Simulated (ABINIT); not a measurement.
# SrMg3 (P-6m2) in ABINIT: equation of state

How stiff is SrMg3 in PBE, and what volume does it want? The cell is scaled to several volumes.

All numbers are computed with ABINIT 10.8.3 (patched build); they aren't measurements. Logs are shortened: lines on timing, memory, paths and dates and some standing lists are left out, and cuts for length are marked. The log counts tension as positive stress, the text compression.

## Step 1: Starting point

The structure is hexagonal, space group P-6m2 (No. 187). The conventional cell has a = 3.569 Å, b = 3.569 Å, c = 10.942 Å, α = 90.00°, β = 90.00°, γ = 120.00°. Sr (site symmetry -6m2) is surrounded by 6 Sr at 3.57 Å and 6 Mg at 3.62 Å. Mg (site symmetry 3m) has 9 Mg at 3.24 to 3.57 Å and 3 Sr at 3.62 Å as nearest neighbours. Around Mg (site symmetry -6m2) lie 12 Mg at 3.24 to 3.57 Å.

The cell comes from a database or a generator and needn't be the stable form of this composition.

## Step 2: Equation of state, PBE

Contents of run.abi:

```
ndtset 7
getwfk -1
scalecart1 3*0.9795861087
scalecart2 3*0.9864848297
scalecart3 3*0.9932883884
scalecart4 3*1.0000000000
scalecart5 3*1.0066227096
scalecart6 3*1.0131594038
scalecart7 3*1.0196128224

pp_dirpath "./"
pseudos "Sr.GGA_PBE-JTH.xml, Mg.GGA_PBE-JTH.xml"

acell 6.7438311639 6.743831164 20.678125918
rprim
     1.0000000000     0.0000000000     0.0000000000
    -0.5000000000     0.8660254038     0.0000000000
     0.0000000000     0.0000000000     1.0000000000
ntypat 2
znucl 38 12
natom 4
typat 1 2 2 2
xred
     0.6666666667     0.3333333333     0.5000000000
     0.0000000000     0.0000000000     0.7718200000
     0.0000000000     0.0000000000     0.2281800000
     0.6666666667     0.3333333333     0.0000000000

ecut 19.0
pawecutdg 38.0
pawxcdev 0

kptopt 1
ngkpt 9 9 3
nshiftk 1
shiftk 0.0 0.0 0.0

ixc 11

nband 24
occopt 3
tsmear 0.00183747

nstep 100
tolvrs 1.0e-9

iomode 3
prtwf 1
prtden 0
prteig 0
prtebands 0
```

Potentials or basis: JTH PAW PBE v2.0.

Run with:

```
abinit run.abi > log 2>&1
```

run.abo:

```text
.Version 10.8.3 of ABINIT
 DATASET    1 : space group P-6 m 2 (#187); Bravais hP (primitive hexag.)
================================================================================
 Values of the parameters that define the memory need for DATASET  1.
     intxc =       0    ionmov =       0      iscf =      17    lmnmax =      18
     lnmax =       6     mgfft =      80  mpssoang =       3    mqgrid =    5621
     natom =       4  nloc_mem =       2    nspden =       1   nspinor =       1
    nsppol =       1      nsym =      12    n1xccc =       1    ntypat =       2
    occopt =       3   xclevel =       2
       mpw =        3055          nfft =       58320          nkpt =          24
 PAW method is used; the additional fine FFT grid is defined by:
   mgfftf=       120    nfftf =    192000
================================================================================
================================================================================
[... 71 lines left out ...]
 DATASET    7 : space group P-6 m 2 (#187); Bravais hP (primitive hexag.)
================================================================================
 Values of the parameters that define the memory need for DATASET  7.
     intxc =       0    ionmov =       0      iscf =      17    lmnmax =      18
     lnmax =       6     mgfft =      90  mpssoang =       3    mqgrid =    5851
     natom =       4  nloc_mem =       2    nspden =       1   nspinor =       1
    nsppol =       1      nsym =      12    n1xccc =       1    ntypat =       2
    occopt =       3   xclevel =       2
       mpw =        3438          nfft =       81000          nkpt =          24
 PAW method is used; the additional fine FFT grid is defined by:
   mgfftf=       120    nfftf =    192000
================================================================================
================================================================================

--------------------------------------------------------------------------------
------------- Echo of variables that govern the present computation ------------
--------------------------------------------------------------------------------
 -outvars: echo values of preprocessed input variables --------
            acell      6.7438311639E+00  6.7438311640E+00  2.0678125918E+01 Bohr
              amu      8.76200000E+01  2.43050000E+01
             ecut      1.90000000E+01 Hartree
           getwfk          -1
              ixc          11
           jdtset        1    2    3    4    5    6    7
         kptrlatt        9    0    0      0    9    0      0    0    3
          kptrlen1     5.94554699E+01
          kptrlen2     5.98741842E+01
          kptrlen3     6.02871227E+01
          kptrlen4     6.06944805E+01
          kptrlen5     6.10964424E+01
          kptrlen6     6.14931837E+01
          kptrlen7     6.18848705E+01
            natom           4
            nband          24
           ndtset           7
            ngfft1         27      27      80
            ngfft2         30      30      90
            ngfft3         30      30      90
            ngfft4         30      30      90
            ngfft5         30      30      90
            ngfft6         30      30      90
            ngfft7         30      30      90
          ngfftdg          40      40     120
             nkpt          24
            nstep         100
             nsym          12
           ntypat           2
           occopt           3
        pawecutdg      3.80000000E+01 Hartree
         pawxcdev           0
           prtden           0
        prtebands           0
           prteig           0
            rprim1     9.7958610870E-01  0.0000000000E+00  0.0000000000E+00
                      -4.8979305435E-01  8.4834645534E-01  0.0000000000E+00
                       0.0000000000E+00  0.0000000000E+00  9.7958610870E-01
            rprim2     9.8648482970E-01  0.0000000000E+00  0.0000000000E+00
                      -4.9324241485E-01  8.5432092298E-01  0.0000000000E+00
                       0.0000000000E+00  0.0000000000E+00  9.8648482970E-01
            rprim3     9.9328838840E-01  0.0000000000E+00  0.0000000000E+00
                      -4.9664419420E-01  8.6021297765E-01  0.0000000000E+00
                       0.0000000000E+00  0.0000000000E+00  9.9328838840E-01
            rprim4     1.0000000000E+00  0.0000000000E+00  0.0000000000E+00
                      -5.0000000000E-01  8.6602540380E-01  0.0000000000E+00
                       0.0000000000E+00  0.0000000000E+00  1.0000000000E+00
            rprim5     1.0066227096E+00  0.0000000000E+00  0.0000000000E+00
                      -5.0331135480E-01  8.7176083856E-01  0.0000000000E+00
                       0.0000000000E+00  0.0000000000E+00  1.0066227096E+00
            rprim6     1.0131594038E+00  0.0000000000E+00  0.0000000000E+00
                      -5.0657970190E-01  8.7742178179E-01  0.0000000000E+00
                       0.0000000000E+00  0.0000000000E+00  1.0131594038E+00
            rprim7     1.0196128224E+00  0.0000000000E+00  0.0000000000E+00
                      -5.0980641120E-01  8.8301060624E-01  0.0000000000E+00
                       0.0000000000E+00  0.0000000000E+00  1.0196128224E+00
          spgroup         187
           tolvrs      1.00000000E-09
           tsmear      1.83747000E-03 Hartree
            typat      1  2  2  2
           useylm           1
           xangst1     1.7479155412E+00  1.0091595081E+00  5.3595080857E+00
                       1.7479085702E-10 -1.0091584713E-10  8.2731510615E+00
                       1.7479085702E-10 -1.0091584713E-10  2.4458651100E+00
                       1.7479155412E+00  1.0091595081E+00 -5.9502492774E-16
           xangst2     1.7602252111E+00  1.0162664993E+00  5.3972523439E+00
                       1.7602253566E-10 -1.0162665835E-10  8.3314146081E+00
                       1.7602253566E-10 -1.0162665835E-10  2.4630900797E+00
                       1.7602252111E+00  1.0162664993E+00  0.0000000000E+00
           xangst3     1.7723650791E+00  1.0232754553E+00  5.4344759504E+00
                       1.7723685051E-10 -1.0232766762E-10  8.3888744561E+00
                       1.7723685051E-10 -1.0232766762E-10  2.4800774447E+00
                       1.7723650791E+00  1.0232754553E+00  1.2066960654E-15
           xangst4     1.7843408820E+00  1.0301896884E+00  5.4711964963E+00
                       1.7843410295E-10 -1.0301897737E-10  8.4455577595E+00
                       1.7843410295E-10 -1.0301897737E-10  2.4968352330E+00
                       1.7843408820E+00  1.0301896884E+00  0.0000000000E+00
           xangst5     1.7961580535E+00  1.0370123355E+00  5.5074306418E+00
[... 24 lines left out ...]
                       3.3719158610E-10 -1.9467765301E-10  1.5959791146E+01
                       3.3719158610E-10 -1.9467765301E-10  4.7183347720E+00
                       3.3719155823E+00  1.9467763688E+00  0.0000000000E+00
            xcart5     3.3942468000E+00  1.9596693033E+00  1.0407535571E+01
                       3.3942533611E-10 -1.9596716413E-10  1.6065488208E+01
                       3.3942533611E-10 -1.9596716413E-10  4.7495829330E+00
                       3.3942468000E+00  1.9596693033E+00  0.0000000000E+00
            xcart6     3.4162879810E+00  1.9723947851E+00  1.0475118863E+01
                       3.4162794134E-10 -1.9723971383E-10  1.6169812482E+01
                       3.4162794134E-10 -1.9723971383E-10  4.7804252445E+00
                       3.4162879810E+00  1.9723947851E+00 -1.1629718148E-15
            xcart7     3.4380483637E+00  1.9849581480E+00  1.0541841165E+01
                       3.4380486479E-10 -1.9849583124E-10  1.6272807695E+01
                       3.4380486479E-10 -1.9849583124E-10  4.8108746339E+00
                       3.4380483637E+00  1.9849581480E+00  0.0000000000E+00
             xred      6.6666666670E-01  3.3333333330E-01  5.0000000000E-01
                       3.3333151054E-11 -3.3333299084E-11  7.7182000000E-01
                       3.3333151054E-11 -3.3333299084E-11  2.2818000000E-01
                       6.6666666670E-01  3.3333333330E-01 -5.5511151231E-17
            znucl       38.00000   12.00000

================================================================================

 chkinp: Checking input parameters for consistency, jdtset=   1.

 chkinp: Checking input parameters for consistency, jdtset=   2.
[... 52 lines left out ...]
- pspini: atom type   2  psp file is ./Mg.GGA_PBE-JTH.xml
 Pseudopotential format is: paw10
 basis_size (lnmax)=  4 (lmn_size=  8), orbitals=   0   0   1   1
 Spheres core radius: rc_sph= 1.90157919
 Shapefunction is SIN type: shapef(r)=[sin(pi*r/rshp)/(pi*r/rshp)]**2
 Radius for shape functions =  1.70710089
 Compensation charge density is not taken into account in XC energy/potential

   2.32476924E+03                                ecore*ucvol(ha*bohr**3)
--------------------------------------------------------------------------------

================================================================================

--- !BeginCycle
iteration_state: {dtset: 1, }
solver: {iscf: 17, nstep: 100, nline: 4, wfoptalg: 10, }
tolerances: {tolvrs: 1.00E-09, }
...
[... 185 lines left out ...]
 getcut: wavevector=  0.0000  0.0000  0.0000  ngfft=  30  30  90
         ecut(hartree)=     19.000   => boxcut(ratio)=   2.24853

 getcut : COMMENT -
  Note that boxcut > 2.2 ; recall that boxcut=Gcut(box)/Gcut(sphere) = 2
  is sufficient for exact treatment of convolution.
  Such a large boxcut is a waste : you could raise ecut
  e.g. ecut=   24.015498 Hartrees makes boxcut=2

 Fine grid specifications (used for densities):

 getcut: wavevector=  0.0000  0.0000  0.0000  ngfft=  40  40 120
         ecut(hartree)=     38.000   => boxcut(ratio)=   2.11994
[... 211 lines left out ...]
 getcut: wavevector=  0.0000  0.0000  0.0000  ngfft=  30  30  90
         ecut(hartree)=     19.000   => boxcut(ratio)=   2.23313

 getcut : COMMENT -
  Note that boxcut > 2.2 ; recall that boxcut=Gcut(box)/Gcut(sphere) = 2
  is sufficient for exact treatment of convolution.
  Such a large boxcut is a waste : you could raise ecut
  e.g. ecut=   23.687635 Hartrees makes boxcut=2

 Fine grid specifications (used for densities):

 getcut: wavevector=  0.0000  0.0000  0.0000  ngfft=  40  40 120
         ecut(hartree)=     38.000   => boxcut(ratio)=   2.10542
[... 211 lines left out ...]
 getcut: wavevector=  0.0000  0.0000  0.0000  ngfft=  30  30  90
         ecut(hartree)=     19.000   => boxcut(ratio)=   2.21814

 getcut : COMMENT -
  Note that boxcut > 2.2 ; recall that boxcut=Gcut(box)/Gcut(sphere) = 2
  is sufficient for exact treatment of convolution.
  Such a large boxcut is a waste : you could raise ecut
  e.g. ecut=   23.370738 Hartrees makes boxcut=2

 Fine grid specifications (used for densities):

 getcut: wavevector=  0.0000  0.0000  0.0000  ngfft=  40  40 120
         ecut(hartree)=     38.000   => boxcut(ratio)=   2.09128
[... 211 lines left out ...]
 getcut: wavevector=  0.0000  0.0000  0.0000  ngfft=  30  30  90
         ecut(hartree)=     19.000   => boxcut(ratio)=   2.20355

 getcut : COMMENT -
  Note that boxcut > 2.2 ; recall that boxcut=Gcut(box)/Gcut(sphere) = 2
  is sufficient for exact treatment of convolution.
  Such a large boxcut is a waste : you could raise ecut
  e.g. ecut=   23.064231 Hartrees makes boxcut=2

 Fine grid specifications (used for densities):

 getcut: wavevector=  0.0000  0.0000  0.0000  ngfft=  40  40 120
         ecut(hartree)=     38.000   => boxcut(ratio)=   2.07753
[... 616 lines left out ...]
-Cartesian components of stress tensor (GPa)         [Pressure= -1.2406E+00 GPa]
- sigma(1 1)=  8.40209400E-01  sigma(3 2)=  0.00000000E+00
- sigma(2 2)=  8.40209394E-01  sigma(3 1)=  0.00000000E+00
- sigma(3 3)=  2.04149002E+00  sigma(2 1)=  7.92866917E-10

== END DATASET(S) ==============================================================
================================================================================

 -outvars: echo values of variables after computation  --------
            acell      6.7438311639E+00  6.7438311640E+00  2.0678125918E+01 Bohr
           etotal1    -2.2174145738E+02
           etotal2    -2.2174211858E+02
           etotal3    -2.2174251229E+02
           etotal4    -2.2174264935E+02
           etotal5    -2.2174255573E+02
           etotal6    -2.2174225684E+02
           etotal7    -2.2174177342E+02
            fcart1     2.0379796030E-29  1.1766280724E-29 -0.0000000000E+00
                       2.0379796030E-29  1.0589652651E-28  1.4904326934E-03
                      -6.1139388090E-29 -1.2942908796E-28 -1.4904326934E-03
                       2.0379796030E-29  1.1766280724E-29 -0.0000000000E+00
            fcart2     2.0237275312E-29  3.5051989045E-29 -0.0000000000E+00
                      -6.0711825935E-29 -1.0515596714E-28  1.3110750245E-03
                       1.0118637656E-28  8.1787974440E-29 -1.3110750245E-03
                      -6.0711825935E-29 -1.1683996349E-29 -0.0000000000E+00
            fcart3    -2.0098659485E-29 -1.1603966464E-29 -0.0000000000E+00
                       6.0295978456E-29  3.4811899392E-29  1.2536934631E-03
[... 66 lines left out ...]
                       1.7843410295E-10 -1.0301897737E-10  8.4455577595E+00
                       1.7843410295E-10 -1.0301897737E-10  2.4968352330E+00
                       1.7843408820E+00  1.0301896884E+00  0.0000000000E+00
           xangst5     1.7961580535E+00  1.0370123355E+00  5.5074306418E+00
                       1.7961615255E-10 -1.0370135728E-10  8.5014902360E+00
                       1.7961615255E-10 -1.0370135728E-10  2.5133710477E+00
                       1.7961580535E+00  1.0370123355E+00  0.0000000000E+00
           xangst6     1.8078217442E+00  1.0437463705E+00  5.5431941802E+00
                       1.8078172104E-10 -1.0437476157E-10  8.5566962644E+00
                       1.8078172104E-10 -1.0437476157E-10  2.5296920961E+00
                       1.8078217442E+00  1.0437463705E+00 -6.1541818089E-16
           xangst7     1.8193368428E+00  1.0503946158E+00  5.5785021015E+00
                       1.8193369932E-10 -1.0503947028E-10  8.6111989839E+00
                       1.8193369932E-10 -1.0503947028E-10  2.5458052190E+00
                       1.8193368428E+00  1.0503946158E+00  0.0000000000E+00
             xred      6.6666666670E-01  3.3333333330E-01  5.0000000000E-01
                       3.3333151054E-11 -3.3333299084E-11  7.7182000000E-01
                       3.3333151054E-11 -3.3333299084E-11  2.2818000000E-01
                       6.6666666670E-01  3.3333333330E-01 -5.5511151231E-17
 Calculation completed.
```

Wall time 6.6 min (1 thread of Arm Neoverse V1, shared host); peak memory 0.22 GiB.

Results:

```
Equilibrium volume                        : 30.22 Å³/atom
Bulk modulus at fixed shape and positions : 20 GPa
Pressure derivative of the bulk modulus   : 3.9 (rough: it moves with the points fitted)
```

Energy against volume, from the lowest point:
```tsv
volume (Å³/atom)	energy (meV/atom)
28.361	8.11
28.965	3.61
29.568	0.93
30.172	0.00
30.775	0.64
31.378	2.67
31.982	5.96
```

Caveat: pressures at fixed basis lie under the slope of the energies; the cell was scaled at fixed shape and fractional positions, which overstates the stiffness of a crystal with free parameters, most of all of layers and chains.
